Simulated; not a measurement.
# SnH− (singlet): one geometry, many settings at distance Sn1–H2 = 1.461 Å

Aim: run SnH− (singlet) at one geometry under a spread of methods and options, and see what each costs and gives.

Method: the settings change from run to run; program: unnamed code, Gaussian basis.

19 further runs of the same task are left out: 11 that didn't finish, 8 set aside as unsound or not needed. Runs told in other sessions of the task aren't counted.

### 1 The geometry

The geometry derives from a PBE0/def2-TZVPD stationary point (not a proven minimum). One bond is set to the value named and the two fragments are kept rigid. No spin-orbit coupling is included. Elements past krypton take def2 core potentials.

2 atoms, charge -1, spin multiplicity 1.

Atoms are counted from 1 here; the program's logs count them from 0.

Bond lengths: Sn1–H2 1.461 Å.

### 2 CCSDT(Q)/B on RHF/def2-SVPD

in.yaml reads:

```yaml
crystal:
  periodic: [false, false, false]
  atoms:
    - {symbol: Sn, position_ang: [0.000000, 0.000000, 0.000000]}
    - {symbol: H, position_ang: [0.000000, 0.000000, 1.461000]}
basis:
  gaussian: {orbitals: def2-SVPD}
total_charge: -1
magnetization: {spin_polarized: false}
correlation: {method: ccsdt_q_b, electrons: outside_noble_gas}
output: {forces: true}
```

On the command line:

```console
$ dft run in.yaml --threads 1 --pin off --events-out ev --progress --plain --max-ram 2393MiB
```

What it wrote:

```text
Functional definition: HF
  name "HF"
  cite "Fock, Z. Phys. 61, 126 (1930) doi:10.1007/BF01340294"
  parent pbe
  exchange = exact_x
  correlation = 0
846 factors; integrals over basis functions are off by at most 1.1e-7 eV
mean field evaluation 1: about -5818.2225 eV, gradient 1.1e1 eV
mean field evaluation 2: about -5818.2250 eV, gradient 1.1e1 eV
mean field evaluation 4: about -5818.7134 eV, gradient 8.3e-1 eV
mean field evaluation 8: about -5818.7196 eV, gradient 1.0e-3 eV
mean field evaluation 16: about -5818.4108 eV, gradient 6.5e0 eV
mean field evaluation 32: about -5818.7192 eV, gradient 1.9e-1 eV
mean field -5818.71961499 eV, -213.8340017810 hartree, gradient 6.6e-6 eV, S^2 0.000000; 2 other end points of the search recorded, 0 dependent functions left out; unrestricted orbitals would lower it
mean field evaluation 64: about -5818.7159 eV, gradient 1.7e-1 eV
unrestricted determinant -5819.81069510 eV, -213.8740982356 hartree, S^2 1.0361
9 core orbitals not correlated: weight in the atoms' cores, before any rotation towards them, 0.997 or more for the frozen orbitals, at most 0.004 for the correlated occupied ones
reference -5818.71961499 eV, -213.8340017810 hartree; 3, 3 occupied and 28, 28 virtual orbitals, 846 factors
second order -2.06300694 eV of doubles, -0.00000000 eV of singles
cycle   1  -2.48217024 eV  change   -4.2e-1 eV  update   7.4e-2
cycle   2  -2.74446371 eV  change   -2.6e-1 eV  update   4.1e-2
cycle   3  -2.77039299 eV  change   -2.6e-2 eV  update   2.6e-2
cycle   4  -2.78862564 eV  change   -1.8e-2 eV  update   2.3e-2
cycle   5  -2.82015000 eV  change   -3.2e-2 eV  update   2.2e-2
cycle   6  -2.91596829 eV  change   -9.6e-2 eV  update   2.0e-2
cycle   7  -2.98088864 eV  change   -6.5e-2 eV  update   1.2e-2
cycle   8  -2.98599969 eV  change   -5.1e-3 eV  update   4.3e-3
cycle   9  -2.99444514 eV  change   -8.4e-3 eV  update   2.0e-3
cycle  10  -2.99090679 eV  change    3.5e-3 eV  update   9.0e-4
cycle  11  -2.99233061 eV  change   -1.4e-3 eV  update   3.6e-4
cycle  12  -2.99184150 eV  change    4.9e-4 eV  update   1.2e-4
cycle  13  -2.99207994 eV  change   -2.4e-4 eV  update   6.5e-5
cycle  14  -2.99198542 eV  change    9.5e-5 eV  update   2.5e-5
cycle  15  -2.99200286 eV  change   -1.7e-5 eV  update   9.9e-6
cycle  16  -2.99199782 eV  change    5.0e-6 eV  update   3.1e-6
cycle  17  -2.99199501 eV  change    2.8e-6 eV  update   1.1e-6
cycle  18  -2.99199537 eV  change   -3.5e-7 eV  update   4.2e-7
perturbative correction -0.01916450 eV, -0.0007042822 hartree
WARN: these amplitudes may be one of several solutions (largest doubles amplitude 0.92, level shift 0.00 eV)
the calculation of the forces begins
Total energy: -5821.73077485 eV, -213.9446598650 hartree
Atom 0 at     0.000000     0.000000     0.000000 Å, force    -0.000000     0.000000    -7.249264 eV/Å
Atom 1 at     0.000000     0.000000     1.461000 Å, force     0.000000    -0.000000     7.249264 eV/Å
Dipole moment:     0.000000    -0.000000     0.090576 e Å
```

It took 18 s on 1 thread of Arm Neoverse N1, shared host; peak memory 0.26 GiB.

From the report: correlation -3.0112 eV; T1 0.012; largest double amplitude 0.92. The report flags that the cluster equations may have other roots.

### 3 NEVPT2(6,5)/def2-SVP

in.yaml reads:

```yaml
crystal:
  periodic: [false, false, false]
  atoms:
    - {symbol: Sn, position_ang: [0.000000, 0.000000, 0.000000]}
    - {symbol: H, position_ang: [0.000000, 0.000000, 1.461000]}
basis:
  gaussian: {orbitals: def2-SVP}
total_charge: -1
correlation: {method: sc_nevpt2, electrons: valence, active_space: {window: {electrons: 6, orbitals: 5}}}
output: {forces: true}
```

Launched as before.

What it wrote:

```text
Functional definition: HF
  name "HF"
  cite "Fock, Z. Phys. 61, 126 (1930) doi:10.1007/BF01340294"
  parent pbe
  exchange = exact_x
  correlation = 0
393 factors; integrals over basis functions are off by at most 5.8e-4 eV
mean field evaluation 1: about -5818.1870 eV, gradient 1.1e1 eV
mean field evaluation 2: about -5818.1896 eV, gradient 1.1e1 eV
mean field evaluation 4: about -5818.6577 eV, gradient 7.8e-1 eV
mean field evaluation 8: about -5818.6616 eV, gradient 6.7e-4 eV
mean field evaluation 16: about -5818.6616 eV, gradient 1.7e-6 eV
mean field -5818.66157762 eV, -213.8318689471 hartree, gradient 6.7e-6 eV, S^2 0.000000; 2 other end points of the search recorded, 0 dependent functions left out; unrestricted orbitals would lower it
reference -5818.66157762 eV, -213.8318689471 hartree; 12, 12 occupied and 19, 19 virtual orbitals, 393 factors
state -5819.43719509 eV, -213.8603723633 hartree
state -5819.43719509 eV, -213.8603723633 hartree; corrected -5821.60870431 eV, -213.9401738551 hartree
the calculation of the forces begins
Total energy: -5821.60870431 eV, -213.9401738551 hartree
Atom 0 at     0.000000     0.000000     0.000000 Å, force     0.000000     0.000000    -6.962450 eV/Å
Atom 1 at     0.000000     0.000000     1.461000 Å, force    -0.000000    -0.000000     6.962450 eV/Å
Dipole moment:    -0.000000     0.000000     0.191361 e Å
```

Run time: 1.3 s. Hardware: 1 thread of Arm Neoverse N1, shared host.

From the report: 24 determinants; active occupations 2.00, 1.98, 1.00, 1.00, 0.02.

### 4 NEVPT2(4,9)/def2-SVP

in.yaml reads:

```yaml
crystal:
  periodic: [false, false, false]
  atoms:
    - {symbol: Sn, position_ang: [0.000000, 0.000000, 0.000000]}
    - {symbol: H, position_ang: [0.000000, 0.000000, 1.461000]}
basis:
  gaussian: {orbitals: def2-SVP}
total_charge: -1
correlation: {method: sc_nevpt2, electrons: outside_noble_gas, active_space: {window: {electrons: 4, orbitals: 9}, states: [{multiplicity: 1, weights: [1, 1]}]}}
```

Same command.

What it wrote:

```text
Functional definition: HF
  name "HF"
  cite "Fock, Z. Phys. 61, 126 (1930) doi:10.1007/BF01340294"
  parent pbe
  exchange = exact_x
  correlation = 0
666 factors; integrals over basis functions are off by at most 1.2e-7 eV
mean field evaluation 1: about -5818.1865 eV, gradient 1.1e1 eV
mean field evaluation 2: about -5818.1900 eV, gradient 1.1e1 eV
mean field evaluation 4: about -5818.6575 eV, gradient 7.8e-1 eV
mean field evaluation 8: about -5818.6616 eV, gradient 1.4e-3 eV
mean field evaluation 16: about -5818.6616 eV, gradient 1.6e-4 eV
mean field -5818.66161273 eV, -213.8318702372 hartree, gradient 5.9e-7 eV, S^2 0.000000; 2 other end points of the search recorded, 0 dependent functions left out; unrestricted orbitals would lower it
reference -5818.66161273 eV, -213.8318702372 hartree; 12, 12 occupied and 19, 19 virtual orbitals, 666 factors
state -5820.14921302 eV, -213.8865385395 hartree
state -5820.14921302 eV, -213.8865385395 hartree
state -5820.14921302 eV, -213.8865385395 hartree; corrected -5821.11171691 eV, -213.9219099051 hartree
state -5820.14921302 eV, -213.8865385395 hartree; corrected -5821.11171691 eV, -213.9219099051 hartree
Total energy: -5821.11171691 eV, -213.9219099051 hartree
```

It took 12 s on 1 thread of Arm Neoverse N1, shared host.

From the report: 328 determinants; active occupations (of the averaged states) 1.95, 0.99, 0.99, 0.01, 0.01, 0.01, 0.01, 0.01, 0.00.

### 5 NEVPT2(4,6)/def2-SVPD

in.yaml reads:

```yaml
crystal:
  periodic: [false, false, false]
  atoms:
    - {symbol: Sn, position_ang: [0.000000, 0.000000, 0.000000]}
    - {symbol: H, position_ang: [0.000000, 0.000000, 1.461000]}
basis:
  gaussian: {orbitals: def2-SVPD}
total_charge: -1
correlation: {method: sc_nevpt2, electrons: outside_noble_gas, active_space: {window: {electrons: 4, orbitals: 6}}}
output: {forces: true}
```

Launched as before.

What it wrote:

```text
Functional definition: HF
  name "HF"
  cite "Fock, Z. Phys. 61, 126 (1930) doi:10.1007/BF01340294"
  parent pbe
  exchange = exact_x
  correlation = 0
505 factors; integrals over basis functions are off by at most 3.9e-4 eV
mean field evaluation 1: about -5818.2226 eV, gradient 1.1e1 eV
mean field evaluation 2: about -5818.2249 eV, gradient 1.1e1 eV
mean field evaluation 4: about -5818.7136 eV, gradient 8.3e-1 eV
mean field evaluation 8: about -5818.7196 eV, gradient 9.5e-4 eV
mean field evaluation 16: about -5818.7196 eV, gradient 2.5e-6 eV
mean field -5818.71958956 eV, -213.8340008466 hartree, gradient 6.4e-6 eV, S^2 0.000000; 2 other end points of the search recorded, 0 dependent functions left out; unrestricted orbitals would lower it
reference -5818.71958956 eV, -213.8340008466 hartree; 12, 12 occupied and 28, 28 virtual orbitals, 505 factors
state -5819.89839642 eV, -213.8773211995 hartree
state -5819.89839642 eV, -213.8773211995 hartree; corrected -5821.23765956 eV, -213.9265382121 hartree
state -5819.76892302 eV, -213.8725631401 hartree
state -5819.76892302 eV, -213.8725631401 hartree; corrected -5821.24987393 eV, -213.9269870820 hartree
state -5819.76892302 eV, -213.8725631401 hartree; corrected -5821.24987393 eV, -213.9269870820 hartree
the calculation of the forces begins
WARN: the results are in doubt because another end's mean lies 0.129 eV lower, and its corrected mean 0.012 eV higher
Total energy: -5821.24987393 eV, -213.9269870820 hartree
Atom 0 at     0.000000     0.000000     0.000000 Å, force     0.000000     0.000000    -7.293519 eV/Å
Atom 1 at     0.000000     0.000000     1.461000 Å, force    -0.000000    -0.000000     7.293519 eV/Å
Dipole moment:     0.000000     0.000000     0.119681 e Å
In doubt: another end's mean lies 0.129 eV lower, and its corrected mean 0.012 eV higher
```

It took 5.5 s on 1 thread of Arm Neoverse N1, shared host.

From the report: 65 determinants; active occupations 1.98, 1.35, 0.64, 0.02, 0.01, 0.01. The program marks this result as in doubt; its last lines say why.

### 6 NEVPT2(6,7)/def2-SVP

in.yaml reads:

```yaml
crystal:
  periodic: [false, false, false]
  atoms:
    - {symbol: Sn, position_ang: [0.000000, 0.000000, 0.000000]}
    - {symbol: H, position_ang: [0.000000, 0.000000, 1.461000]}
basis:
  gaussian: {orbitals: def2-SVP}
total_charge: -1
correlation: {method: sc_nevpt2, electrons: valence, active_space: {window: {electrons: 6, orbitals: 7}, states: [{multiplicity: 1, weights: [0.5, 1]}], root: 0}}
```

The command is unchanged.

What it wrote:

```text
Functional definition: HF
  name "HF"
  cite "Fock, Z. Phys. 61, 126 (1930) doi:10.1007/BF01340294"
  parent pbe
  exchange = exact_x
  correlation = 0
666 factors; integrals over basis functions are off by at most 1.2e-7 eV
mean field evaluation 1: about -5818.1865 eV, gradient 1.1e1 eV
mean field evaluation 2: about -5818.1900 eV, gradient 1.1e1 eV
mean field evaluation 4: about -5818.6575 eV, gradient 7.8e-1 eV
mean field evaluation 8: about -5818.6616 eV, gradient 1.4e-3 eV
mean field evaluation 16: about -5818.6616 eV, gradient 1.6e-4 eV
mean field -5818.66161273 eV, -213.8318702372 hartree, gradient 5.9e-7 eV, S^2 0.000000; 2 other end points of the search recorded, 0 dependent functions left out; unrestricted orbitals would lower it
reference -5818.66161273 eV, -213.8318702372 hartree; 12, 12 occupied and 19, 19 virtual orbitals, 666 factors
state -5819.88762714 eV, -213.8769254358 hartree
state -5819.88762714 eV, -213.8769254358 hartree
state -5819.88762714 eV, -213.8769254358 hartree; corrected -5821.72728974 eV, -213.9445317893 hartree
state -5819.88762714 eV, -213.8769254358 hartree; corrected -5821.72728974 eV, -213.9445317893 hartree
an earlier search ended where averaged states of different weights were degenerate, so these states were given the mean of their weights and the orbitals were optimised with it
Total energy: -5821.72728974 eV, -213.9445317893 hartree
```

Wall time 73 s (1 thread of Arm Neoverse N1, shared host).

From the report: 325 determinants; active occupations (of the averaged states) 1.98, 1.98, 1.00, 1.00, 0.02, 0.01, 0.01.

### 7 The runs in one table

Where basis and cores are those of an earlier FCI/def2-SVPD run (-5821.7260 eV), and the records show the same count of frozen orbitals and kind of state, the miss against it is given; a blank cell means that this couldn't be shown. † marks a result that the program doubts.

| level | correlated | functions | energy (eV) | from FCI (meV) | time |
| --- | --- | --- | --- | --- | --- |
| CCSDT(Q)/B on RHF/def2-SVPD † | outside noble gas | 40 | -5821.7308 | -4.8 | 18 s |
| NEVPT2(6,5)/def2-SVP | valence | 31 | -5821.6087 |  | 1.3 s |
| NEVPT2(4,9)/def2-SVP (mean of several states) | outside noble gas | 31 | -5821.1117 |  | 12 s |
| NEVPT2(4,6)/def2-SVPD † | outside noble gas | 40 | -5821.2499 | 476.1 | 5.5 s |
| NEVPT2(6,7)/def2-SVP (lowest root of an average) | valence | 31 | -5821.7273 |  | 73 s |

### 8 Summary of results

```
quantity                                                   value
    runs                                                       5
quickest                             NEVPT2(6,5)/def2-SVP, 1.3 s
 slowest  NEVPT2(6,7)/def2-SVP (lowest root of an average), 73 s
```

Total energies in different bases, with other cores or another treatment of relativity can't be set against each other. NEVPT2(6,7)/def2-SVP (lowest root of an average) took 56 times as long as NEVPT2(6,5)/def2-SVP; the jobs differ in more than the method. Among the correlated runs with a miss given, it spans -5 to +476 meV.
